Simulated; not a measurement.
# GaPNH (quintet): one geometry, many settings

What do other methods and options give for GaPNH (quintet) at this geometry, and how long do they take?

Method: the settings change from run to run; program: unnamed code, Gaussian basis.

35 further runs of the same task are left out: 8 for a known fault of the program, 9 that didn't finish, 18 set aside as unsound or not needed. Runs told in other sessions of the task aren't counted.

### 1 The system

The geometry is a PBE0/def2-TZVP stationary point (not a proven minimum) of the parent state, kept for this charge and spin. No spin-orbit coupling is included. The filled d shell of Ga may be among the frozen orbitals whatever the setting's name suggests.

4 atoms, charge 0, spin multiplicity 5.

Atoms are counted from 1 here; the program's logs count them from 0.

Bond lengths: Ga1–N3 1.927 Å, P2–N3 1.679 Å, N3–H4 1.015 Å. Angles: Ga1–N3–P2 122.2°, Ga1–N3–H4 121.1°, P2–N3–H4 116.7°.

### 2 BCCD(T) on ROHF/cc-pVDZ

The input, in.yaml:

```yaml
crystal:
  periodic: [false, false, false]
  atoms:
    - {symbol: Ga, position_ang: [0.000000, 0.068058, 1.074262]}
    - {symbol: P, position_ang: [0.000000, 0.224776, -2.080757]}
    - {symbol: N, position_ang: [0.000000, -0.712125, -0.687525]}
    - {symbol: H, position_ang: [0.000000, -1.719206, -0.815467]}
basis:
  gaussian: {orbitals: cc-pVDZ}
magnetization: {spin_polarized: false, initial_magnetization: 4}
correlation: {method: bccd_t, electrons: outside_noble_gas}
scf: {lower_state_search: off}
output: {forces: true}
```

Launch:

```console
$ dft run in.yaml --threads 1 --pin off --events-out ev --progress --plain --max-ram 2393MiB
```

What it wrote:

```text
Functional definition: HF
  name "HF"
  cite "Fock, Z. Phys. 61, 126 (1930) doi:10.1007/BF01340294"
  parent pbe
  exchange = exact_x
  correlation = 0
these checks for a lower state are left out or cut short: starts, cluster_reference, orbital_swaps, neighbouring_geometries, increment
696 factors; integrals over basis functions are off by at most 1.4e-3 eV
mean field evaluation 1: about -63098.2873 eV, gradient 2.1e1 eV
mean field evaluation 2: about -63098.2959 eV, gradient 2.1e1 eV
mean field evaluation 4: about -63100.1363 eV, gradient 4.9e0 eV
mean field evaluation 8: about -63100.3098 eV, gradient 9.7e-2 eV
mean field -63100.30994363 eV, -2318.8936195020 hartree, gradient 1.2e-6 eV, S^2 6.000000; 0 other end points of the search recorded, 0 dependent functions left out
20 core orbitals not correlated: weight in the atoms' cores, before any rotation towards them, 0.959 or more for the frozen orbitals, at most 0.044 for the correlated occupied ones
reference -63100.30994363 eV, -2318.8936195020 hartree; 9, 5 occupied and 35, 39 virtual orbitals, 696 factors
second order -7.56951515 eV of doubles, -0.10222149 eV of singles
cycle   1  -7.97840939 eV  change   -3.0e-1 eV  update   9.5e-2
cycle   2  -8.24318824 eV  change   -2.6e-1 eV  update   3.3e-2
cycle   3  -8.32241644 eV  change   -7.9e-2 eV  update   2.7e-2
cycle   4  -8.31343805 eV  change    9.0e-3 eV  update   1.2e-2
cycle   5  -8.30648051 eV  change    7.0e-3 eV  update   7.5e-3
cycle   6  -8.30493444 eV  change    1.5e-3 eV  update   3.2e-3
cycle   7  -8.30498815 eV  change   -5.4e-5 eV  update   1.5e-3
cycle   8  -8.30509204 eV  change   -1.0e-4 eV  update   8.9e-4
cycle   9  -8.30513331 eV  change   -4.1e-5 eV  update   4.4e-4
cycle  10  -8.30490710 eV  change    2.3e-4 eV  update   2.2e-4
cycle  11  -8.30497230 eV  change   -6.5e-5 eV  update   1.2e-4
cycle  12  -8.30493337 eV  change    3.9e-5 eV  update   4.6e-5
cycle  13  -8.30495418 eV  change   -2.1e-5 eV  update   2.2e-5
cycle  14  -8.30495867 eV  change   -4.5e-6 eV  update   8.0e-6
cycle  15  -8.30495240 eV  change    6.3e-6 eV  update   3.4e-6
cycle  16  -8.30495349 eV  change   -1.1e-6 eV  update   1.6e-6
cycle  17  -8.30495330 eV  change    1.9e-7 eV  update   7.2e-7
cycle  18  -8.30495348 eV  change   -1.8e-7 eV  update   3.3e-7
cycle  19  -8.30495344 eV  change    4.0e-8 eV  update   1.5e-7
perturbative correction -0.31916456 eV, -0.0117290812 hartree
the calculation of the forces begins
Total energy: -63108.93406162 eV, -2319.2105499928 hartree
Atom 0 at     0.000000     0.068058     1.074262 Å, force     0.000000    -0.571520    -0.426441 eV/Å
Atom 1 at     0.000000     0.224776    -2.080757 Å, force     0.000000     0.903594    -1.802703 eV/Å
Atom 2 at     0.000000    -0.712125    -0.687525 Å, force    -0.000000     0.194029     2.053541 eV/Å
Atom 3 at     0.000000    -1.719206    -0.815467 Å, force     0.000000    -0.526103     0.175603 eV/Å
Dipole moment:    -0.000000    -0.169897     0.185564 e Å
Checks for a lower state left out: starts, cluster_reference, orbital_swaps, neighbouring_geometries, increment
```

Run time: 13 s. Hardware: 1 thread of Arm Neoverse V1, shared host; peak memory 0.29 GiB.

From the report: correlation -8.6241 eV; largest double amplitude 0.04.

### 3 MP2 on UHF/cc-pVDZ

Edit in.yaml of step 2 so:

```diff
@@ -9,5 +9,5 @@
   gaussian: {orbitals: cc-pVDZ}
-magnetization: {spin_polarized: false, initial_magnetization: 4}
-correlation: {method: bccd_t, electrons: outside_noble_gas}
-scf: {lower_state_search: off}
+magnetization: {spin_polarized: true, initial_magnetization: 4}
+correlation: {method: mp2, electrons: outside_noble_gas}
+accuracy: high
 output: {forces: true}
```

Same command.

What it wrote:

```text
Functional definition: HF
  name "HF"
  cite "Fock, Z. Phys. 61, 126 (1930) doi:10.1007/BF01340294"
  parent pbe
  exchange = exact_x
  correlation = 0
1375 factors; integrals over basis functions are off by at most 4.4e-9 eV
mean field evaluation 1: about -63097.9861 eV, gradient 1.6e1 eV
mean field evaluation 2: about -63097.9988 eV, gradient 1.6e1 eV
mean field evaluation 4: about -63100.1914 eV, gradient 3.7e0 eV
mean field evaluation 8: about -63100.5212 eV, gradient 2.0e-1 eV
mean field evaluation 16: about -63100.5225 eV, gradient 2.1e-8 eV
mean field evaluation 32: about -63098.5194 eV, gradient 6.2e-3 eV
mean field evaluation 64: about -63098.5387 eV, gradient 9.0e-1 eV
mean field evaluation 96: about -63098.5194 eV, gradient 5.1e-7 eV
mean field -63100.52247550 eV, -2318.9014299043 hartree, gradient 2.6e-8 eV, S^2 6.028975; 13 other end points of the search recorded, 0 dependent functions left out
20 core orbitals not correlated: weight in the atoms' cores, before any rotation towards them, 0.953 or more for the frozen orbitals, at most 0.053 for the correlated occupied ones
reference -63100.52247550 eV, -2318.9014299043 hartree; 9, 5 occupied and 35, 39 virtual orbitals, 1375 factors
second order -7.43335220 eV of doubles, -0.00000000 eV of singles
the calculation of the forces begins
mean field evaluation 128: about -63100.5063 eV, gradient 9.5e-2 eV
Total energy: -63107.95582770 eV, -2319.1746005590 hartree
Atom 0 at     0.000000     0.068058     1.074262 Å, force    -0.000000    -0.684510    -0.694577 eV/Å
Atom 1 at     0.000000     0.224776    -2.080757 Å, force     0.000000     0.806296    -1.671768 eV/Å
Atom 2 at     0.000000    -0.712125    -0.687525 Å, force    -0.000000     0.335229     2.204820 eV/Å
Atom 3 at     0.000000    -1.719206    -0.815467 Å, force    -0.000000    -0.457015     0.161525 eV/Å
Dipole moment:    -0.000000    -0.167703     0.263189 e Å
```

Run time: 17 s. Hardware: 1 thread of Arm Neoverse V1, shared host.

From the report: ⟨S²⟩ of the determinant 6.029 (pure quintet: 6.00).

### 4 HF (ROHF)/cc-pVDZ

Edit in.yaml of step 3 so:

```diff
@@ -9,5 +9,4 @@
   gaussian: {orbitals: cc-pVDZ}
-magnetization: {spin_polarized: true, initial_magnetization: 4}
-correlation: {method: mp2, electrons: outside_noble_gas}
-accuracy: high
-output: {forces: true}
+magnetization: {spin_polarized: false, initial_magnetization: 4}
+hamiltonian: {xc: hf}
+output: {orbitals: {seedname: orbitals}}
```

Launched as before.

What it wrote:

```text
Functional definition: HF
  name "HF"
  cite "Fock, Z. Phys. 61, 126 (1930) doi:10.1007/BF01340294"
  parent pbe
  exchange = exact_x
  correlation = 0
696 factors; integrals over basis functions are off by at most 1.4e-3 eV
mean field evaluation 1: about -63098.2873 eV, gradient 2.1e1 eV
mean field evaluation 2: about -63098.2959 eV, gradient 2.1e1 eV
mean field evaluation 4: about -63100.1363 eV, gradient 4.9e0 eV
mean field evaluation 8: about -63100.3098 eV, gradient 9.7e-2 eV
mean field evaluation 16: about -63099.3276 eV, gradient 6.7e0 eV
mean field evaluation 32: about -63097.5492 eV, gradient 1.7e1 eV
mean field evaluation 64: about -63100.1841 eV, gradient 3.0e0 eV
mean field -63100.30994363 eV, -2318.8936195020 hartree, gradient 1.4e-5 eV, S^2 6.000000; 6 other end points of the search recorded, 0 dependent functions left out
reference -63100.30994363 eV, -2318.8936195020 hartree; 29, 25 occupied and 35, 39 virtual orbitals, 696 factors
Total energy: -63100.30994363 eV, -2318.8936195020 hartree
```

Wall time 3.6 s (1 thread of Arm Neoverse V1, shared host).

### 5 NEVPT2(4,5)/STO-3G

Edit in.yaml of step 4 so:

```diff
@@ -8,5 +8,4 @@
 basis:
-  gaussian: {orbitals: cc-pVDZ}
+  gaussian: {orbitals: STO-3G, fitting: {mean_field: def2-universal-jkfit}}
 magnetization: {spin_polarized: false, initial_magnetization: 4}
-hamiltonian: {xc: hf}
-output: {orbitals: {seedname: orbitals}}
+correlation: {method: sc_nevpt2, electrons: outside_noble_gas, active_space: {window: {electrons: 4, orbitals: 5}}}
```

Same command.

What it wrote:

```text
Functional definition: HF
  name "HF"
  cite "Fock, Z. Phys. 61, 126 (1930) doi:10.1007/BF01340294"
  parent pbe
  exchange = exact_x
  correlation = 0
489 factors; integrals over basis functions are off by at most 1.6e-2 eV
mean field evaluation 1: about -62371.8029 eV, gradient 2.1e1 eV
mean field evaluation 2: about -62369.9114 eV, gradient 1.7e1 eV
mean field evaluation 4: about -62373.6772 eV, gradient 4.2e0 eV
mean field evaluation 8: about -62373.8418 eV, gradient 2.5e0 eV
mean field evaluation 16: about -62374.0432 eV, gradient 1.2e-1 eV
mean field evaluation 32: about -62371.2666 eV, gradient 9.8e0 eV
mean field evaluation 64: about -62374.0444 eV, gradient 6.9e-2 eV
mean field evaluation 96: about -62374.0208 eV, gradient 1.0e0 eV
mean field evaluation 128: about -62370.4942 eV, gradient 1.6e1 eV
mean field -62374.04693083 eV, -2292.2039460605 hartree, gradient 1.6e-6 eV, S^2 6.000000; 15 other end points of the search recorded, 0 dependent functions left out
reference -62374.04693083 eV, -2292.2039460605 hartree; 29, 25 occupied and 4, 8 virtual orbitals, 489 factors
state -62374.04693083 eV, -2292.2039460605 hartree
state -62374.04693083 eV, -2292.2039460605 hartree; corrected -62376.71110886 eV, -2292.3018527972 hartree
WARN: 1 active orbitals are nearly empty or full. The corrections depend on them more than the energy does, and are more stable in an active space without them
Total energy: -62376.71110886 eV, -2292.3018527972 hartree
```

It took 7 s on 1 thread of Arm Neoverse V1, shared host.

From the report: 2 determinants; active occupations 1.00, 1.00, 1.00, 1.00, 0.00. The report marks this result as in doubt.

### 6 BCCD(T) on UHF/cc-pVDZ

The input, in.yaml:

```yaml
crystal:
  periodic: [false, false, false]
  atoms:
    - {symbol: Ga, position_ang: [0.000000, 0.068058, 1.074262]}
    - {symbol: P, position_ang: [0.000000, 0.224776, -2.080757]}
    - {symbol: N, position_ang: [0.000000, -0.712125, -0.687525]}
    - {symbol: H, position_ang: [0.000000, -1.719206, -0.815467]}
basis:
  gaussian: {orbitals: cc-pVDZ, point_charges: [{charge: -1.00, position_ang: [3.181, -0.752, -0.589]}]}
magnetization: {spin_polarized: true, initial_magnetization: 4}
correlation: {method: bccd_t, electrons: outside_noble_gas}
accuracy: high
```

The command is unchanged.

What it wrote:

```text
Functional definition: HF
  name "HF"
  cite "Fock, Z. Phys. 61, 126 (1930) doi:10.1007/BF01340294"
  parent pbe
  exchange = exact_x
  correlation = 0
1373 factors; integrals over basis functions are off by at most 4.4e-9 eV
mean field evaluation 1: about -63098.5960 eV, gradient 1.4e1 eV
mean field evaluation 2: about -63098.6085 eV, gradient 1.4e1 eV
mean field evaluation 4: about -63100.4583 eV, gradient 3.7e0 eV
mean field evaluation 8: about -63100.7618 eV, gradient 2.2e-1 eV
mean field evaluation 16: about -63100.7643 eV, gradient 1.4e-8 eV
mean field evaluation 32: about -63099.3991 eV, gradient 2.6e0 eV
mean field evaluation 64: about -63099.5157 eV, gradient 1.7e-1 eV
mean field evaluation 96: about -63099.4972 eV, gradient 1.5e-1 eV
mean field evaluation 128: about -63099.0468 eV, gradient 2.8e-1 eV
mean field evaluation 160: about -63099.0548 eV, gradient 2.4e-1 eV
mean field -63100.76431452 eV, -2318.9103173244 hartree, gradient 2.7e-8 eV, S^2 6.029516; 8 other end points of the search recorded, 0 dependent functions left out
determinant -63100.76431452 eV, -2318.9103173244 hartree, with singles and doubles -63108.91936439 eV, -2319.2100098795 hartree
determinant -63099.49617911 eV, -2318.8637142074 hartree, with singles and doubles -63107.20186138 eV, -2319.1468928080 hartree
20 core orbitals not correlated: weight in the atoms' cores, before any rotation towards them, 0.962 or more for the frozen orbitals, at most 0.042 for the correlated occupied ones
reference -63100.76431452 eV, -2318.9103173244 hartree; 9, 5 occupied and 35, 39 virtual orbitals, 1373 factors
second order -7.44958779 eV of doubles, -0.00000000 eV of singles
cycle   1  -8.11717252 eV  change    3.8e-2 eV  update   1.7e-2
cycle   2  -8.12834155 eV  change   -1.1e-2 eV  update   6.8e-3
cycle   3  -8.12851529 eV  change   -1.7e-4 eV  update   3.4e-3
cycle   4  -8.12554963 eV  change    3.0e-3 eV  update   2.3e-3
cycle   5  -8.12623553 eV  change   -6.9e-4 eV  update   1.5e-3
cycle   6  -8.12615250 eV  change    8.3e-5 eV  update   7.5e-4
cycle   7  -8.12586751 eV  change    2.8e-4 eV  update   3.2e-4
cycle   8  -8.12584331 eV  change    2.4e-5 eV  update   1.6e-4
cycle   9  -8.12585698 eV  change   -1.4e-5 eV  update   1.0e-4
cycle  10  -8.12582509 eV  change    3.2e-5 eV  update   7.3e-5
cycle  11  -8.12584960 eV  change   -2.5e-5 eV  update   5.4e-5
cycle  12  -8.12584046 eV  change    9.1e-6 eV  update   3.4e-5
cycle  13  -8.12584046 eV  change    2.9e-9 eV  update   1.7e-5
cycle  14  -8.12584310 eV  change   -2.6e-6 eV  update   9.9e-6
cycle  15  -8.12584173 eV  change    1.4e-6 eV  update   5.4e-6
cycle  16  -8.12584223 eV  change   -5.1e-7 eV  update   2.6e-6
cycle  17  -8.12584212 eV  change    1.1e-7 eV  update   1.7e-6
cycle  18  -8.12584201 eV  change    1.2e-7 eV  update   1.0e-6
cycle  19  -8.12584214 eV  change   -1.3e-7 eV  update   5.7e-7
cycle  20  -8.12584213 eV  change    1.8e-9 eV  update   3.7e-7
cycle  21  -8.12584217 eV  change   -3.5e-8 eV  update   1.7e-7
cycle  22  -8.12584218 eV  change   -1.5e-8 eV  update   9.7e-8
cycle  23  -8.12584215 eV  change    3.3e-8 eV  update   6.0e-8
cycle  24  -8.12584215 eV  change    3.2e-9 eV  update   4.0e-8
cycle  25  -8.12584187 eV  change    2.8e-7 eV  update   9.6e-8
cycle  26  -8.12584187 eV  change   -1.6e-9 eV  update   3.8e-8
cycle  27  -8.12584185 eV  change    2.0e-8 eV  update   2.5e-8
cycle  28  -8.12584185 eV  change    2.6e-9 eV  update   1.8e-8
cycle  29  -8.12584185 eV  change  -5.4e-10 eV  update   1.3e-8
cycle  30  -8.12584184 eV  change    2.3e-9 eV  update   8.8e-9
cycle  31  -8.12584185 eV  change  -6.7e-10 eV  update   6.5e-9
cycle  32  -8.12584185 eV  change  -1.1e-10 eV  update   4.0e-9
cycle  33  -8.12584185 eV  change   3.6e-10 eV  update   2.2e-9
cycle  34  -8.12584185 eV  change  -2.8e-10 eV  update   1.1e-9
perturbative correction -0.32787163 eV, -0.0120490603 hartree
Total energy: -63109.21802800 eV, -2319.2209855646 hartree
```

Run time: 34 s. Hardware: 1 thread of Arm Neoverse V1, shared host; peak memory 0.33 GiB.

From the report: ⟨S²⟩ of the determinant 6.030 (pure quintet: 6.00); correlation -8.4537 eV; largest double amplitude 0.04.

### 7 All runs side by side

 † marks a result that the program doubts.

| level | correlated | functions | energy (eV) | time |
| --- | --- | --- | --- | --- |
| BCCD(T) on ROHF/cc-pVDZ | outside noble gas | 64 | -63108.9341 | 13 s |
| MP2 on UHF/cc-pVDZ | outside noble gas | 64 | -63107.9558 | 17 s |
| HF (ROHF)/cc-pVDZ |  | 64 | -63100.3099 | 3.6 s |
| NEVPT2(4,5)/STO-3G † | outside noble gas | 33 | -62376.7111 | 7 s |
| BCCD(T) on UHF/cc-pVDZ (beside a point charge) | outside noble gas | 64 | -63109.2180 | 34 s |

### 8 Results

| quantity | value |
| --- | --- |
| runs | 5 |
| quickest | HF (ROHF)/cc-pVDZ, 3.6 s |
| slowest | BCCD(T) on UHF/cc-pVDZ (beside a point charge), 34 s |

What this shows: Total energies in different bases, with other cores or another treatment of relativity can't be set against each other. «valence» and «outside noble gas» are the program's key words; the logs give how many orbitals each freezes, and for Ga to Kr the 3d shell needn't follow the word's plain sense. BCCD(T) on UHF/cc-pVDZ (beside a point charge) took 9 times as long as HF (ROHF)/cc-pVDZ; the jobs differ in more than the method.
